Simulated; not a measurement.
# Te2Mo: a line through an energy map, part 2 of 2

Aim: follow the energy of Te2Mo (P6_3/mmc, No. 194; 6 atoms in the cell) along one coordinate, equal normal strain along x and y, with the other held at amplitude of mode 4 (31 cm⁻¹) = 0.000 Å.

DFT PBE+D3(BJ), scalar-relativistic, plane waves, PAW.

**8. Grid point (0.000 Å, 2.67 %)**

File input.yaml:

```yaml
crystal:
  lattice:
    - [3.5898419133, 0.0, 0.0]
    - [-1.7949209566, 3.1088942925, 0.0]
    - [0.0, 0.0, 13.7031983276]
  atoms:
    - { symbol: Te, position: [0.3333333333, 0.6666666667, 0.6173688251] }
    - { symbol: Te, position: [0.6666666667, 0.3333333333, 0.1173688251] }
    - { symbol: Te, position: [0.3333333333, 0.6666666667, 0.8826311749] }
    - { symbol: Te, position: [0.6666666667, 0.3333333333, 0.3826311749] }
    - { symbol: Mo, position: [0.3333333333, 0.6666666667, 0.25] }
    - { symbol: Mo, position: [0.6666666667, 0.3333333333, 0.75] }
basis:
  ecutwfc: 420
kpoints:
  mp_grid: { grid: [9, 9, 2] }
hamiltonian:
  xc: pbe
  pseudopotentials: { kind: paw, paw: { folder: soft_1 } }
  dispersion: d3bj
scf:
  occupations: { method: gaussian, width: 0.05 }
output:
  forces: true
  stress: true
  eigenvalues: true
  write_density: true
  write_potential: true
  elf: true
  volumetric_format: npy
```

Command:

```bash
> dft run input.yaml --threads 2 --pin off --max-ram 4096MiB --backend cpu --events-out ev --progress --plain --runs-dir out
```

Output, shortened:

```text
Warning: RAYON_NUM_THREADS=2 ignored (pool sized by the plan → 2); use --threads N
[...]
Pseudopotentials: kind: paw
Pseudopotential: Te, paw, valence charge 16, recommended cutoff 420 eV (normal), <dir>
Pseudopotential: Mo, paw, valence charge 14, recommended cutoff 420 eV (normal), <dir>
Functional definition: PBE
[...]
Crystal: 6 atoms, lattice volume = 152.934 Å³
Basis set: ecut = 420 eV, 2931 PW (Γ), exchange–correlation on 48×48×192 points (8 copies of the dense FFT grid, shifted against one another)
Bands: 56, of which v1, the nominal top of the filled ones, is band 46 counted from 1 (45 counted from 0)
Symmetry: 24 space group operations
Space group: P63/mmc (ITA 194), of the structure as read, at distance tolerance 5.3e-5 Å
k-points: 24 of 162
[...]
SCF iter   1: F=—  HF=-37838.556542 eV  |F-HF|=—  |Δ(HF+E_count)|=         —  Δρ=5.75e-2  dr2=7.92e0  ethr=3.10e-3  ⟨swp⟩=8.0  Hψ=5399  notcnv=0
[...]
SCF iter   9: F=-37836.963412 eV  HF=-37836.963412 eV  |F-HF|=1.92e-9  |Δ(HF+E_count)|=   1.12e-7  Δρ=2.40e-6  dr2=8.97e-9  ethr=1.09e-10  ⟨swp⟩=9.0  Hψ=7935  notcnv=0
[...]
SCF converged after 9 iterations
Free energy (F): -37836.963412 eV
[...]
E sigma→0 (E₀):  -37836.963412 eV
Fermi energy:    12.556850 eV
[...]
--- Forces (eV/Å), atoms counted from 1 ---
  atom   1  Te    -0.00000000     0.00000000     0.43509306
  atom   2  Te     0.00000000    -0.00000000     0.43509306
  atom   3  Te    -0.00000000     0.00000000    -0.43509306
  atom   4  Te     0.00000000    -0.00000000    -0.43509306
  atom   5  Mo    -0.00000000     0.00000000    -0.00000000
  atom   6  Mo     0.00000000    -0.00000000     0.00000000
[...]
--- Stress (GPa, compression-positive) ---
       -4.966609      -0.000000       0.000000
       -0.000000      -4.966609      -0.000000
        0.000000      -0.000000      -3.537280
  P = ⅓ Tr σ = -4.4902 GPa (-44.902 kbar)
--- Band table (eV; the first three rows and the last of 24) ---
[...]
```

Run time: 7.9 s. Hardware: 2 threads of Arm Neoverse V2, shared host; peak memory 0.5 GiB.

Density in a lattice plane of the grid's cell (edges 3.59 and 13.70 Å, at 0.333 of the third edge), which holds Te and Mo.

Ten even steps from ' ' (0.04 e/Å³) to '@' (14.75 e/Å³):
```
            
            
            
        ..  
      ::==::
        ..  
            
            
            
            
            
      ..@@..
      ..++..
            
            
            
      ..++..
      ..@@..
            
            
```
Columns run along the first of these edges and rows up along the second, over one cell in 6 and 20 even steps from the bottom left corner. Atoms in the plane (fractional): Te at (0.67, 0.12), Te at (0.67, 0.38), Mo at (0.67, 0.75).

ELF in the same plane.

Ten even steps from '0' (0.03) to '9' (0.72):
```
696000
777414
868424
363595
242949
464585
868424
777414
696000
010363
606989
727303
838404
414757
232222
314757
828404
727303
606979
010363
```
Columns run along the first of these edges and rows up along the second, over one cell in 6 and 20 even steps from the bottom left corner. Atoms in the plane (fractional): Te at (0.67, 0.12), Te at (0.67, 0.38), Mo at (0.67, 0.75).

Both are smooth fields of the valence electrons: close to the nuclei they are not physical.

Outside the cores ELF peaks at 0.78 beside Te, off the lines to its neighbours, 1.3 Å from Te; 0.66 on the Te–Mo line, 1.2 Å from Te.

That is 0.128 eV from the zero.

**9. Point (0.000 Å, 4.00 %)**

input.yaml, as its differences from that of step 8:

```diff
@@ -2,4 +2,4 @@
   lattice:
-    - [3.5898419133, 0.0, 0.0]
-    - [-1.7949209566, 3.1088942925, 0.0]
+    - [3.6363451737, 0.0, 0.0]
+    - [-1.8181725868, 3.1491672973, 0.0]
     - [0.0, 0.0, 13.7031983276]
@@ -26,5 +26 @@
   eigenvalues: true
-  write_density: true
-  write_potential: true
-  elf: true
-  volumetric_format: npy
```

Command:

```bash
> dft run input.yaml --threads 2 --pin off --max-ram 4096MiB --backend cpu --events-out ev --progress --plain --runs-dir out
```

Output, shortened:

```text
[...]
SCF converged after 9 iterations
Free energy (F): -37836.814111 eV
[...]
E sigma→0 (E₀):  -37836.814111 eV
Fermi energy:    12.151425 eV
[...]
--- Forces (eV/Å), atoms counted from 1 ---
  atom   1  Te    -0.00000000     0.00000000     0.61917866
  atom   2  Te     0.00000000    -0.00000000     0.61917866
  atom   3  Te    -0.00000000     0.00000000    -0.61917866
  atom   4  Te     0.00000000    -0.00000000    -0.61917866
  atom   5  Mo    -0.00000000     0.00000000     0.00000000
  atom   6  Mo     0.00000000    -0.00000000    -0.00000000
[...]
--- Stress (GPa, compression-positive) ---
       -6.982965       0.000000      -0.000000
        0.000000      -6.982965      -0.000000
       -0.000000      -0.000000      -4.921513
  P = ⅓ Tr σ = -6.2958 GPa (-62.958 kbar)
--- Band table (eV; the first three rows and the last of 24) ---
[...]
```

Wall time 5.6 s (2 threads of Arm Neoverse V2, shared host); peak memory 0.5 GiB.

That is 0.277 eV from the zero.

**10. What came out**

The summary covers parts 1 to 2.

```
equal normal strain along x and y (%)  step  energy (eV)  slope (eV per %)  pressure (GPa)  band gap on the k-mesh (eV)  largest force on an atom (eV/Å)
                                −4.00     3        0.342             −0.18             9.4                        0.618                             0.81
                                −2.67     5        0.147             −0.11             5.8                        0.708                             0.52
                                −1.33     6        0.035             −0.05             2.7                        0.716                             0.24
                                 0.00     –        0.000              0.00             0.0                        0.675                             0.00
                                 1.33     7        0.033              0.05            −2.4                        0.643                             0.23
                                 2.67     8        0.128              0.09            −4.5                        0.617                             0.43
                                 4.00     9        0.277              0.13            −6.3                        0.597                             0.62
```

Energies count from the relaxed high-symmetry cell. Rows without a step come from runs not printed here or follow by symmetry. Slopes come from the forces (and the stress, where the cell changes), not from differences of energies.

```
                                                        run                                                                                           outcome
step 4, run with ecutwfc 450 eV, xc r2scan (against step 3)  converged; the pressure goes from 9.4 to 11.2 GPa; the gap on the mesh goes from 0.62 to 0.81 eV
```

The lowest point computed on the line is at 0.00 %, 0.000 eV from the zero. Energies and slopes round the minimum, fitted together, put the minimum at 0.000 %, with a curvature of about 0.038 eV per %². The highest point computed, at −4.00 %, lies 0.342 eV above the lowest. This is one cut through a surface in two coordinates; it holds the lowest point sampled, which need not be a minimum. Spin-orbit coupling is left out, which matters for the bands of Te.

These are semilocal Kohn-Sham gaps, which aren't the measured quantity. Such gaps usually fall short of the measured ones; spin-orbit coupling, left out here, narrows gaps with Te, so the two errors partly cancel.
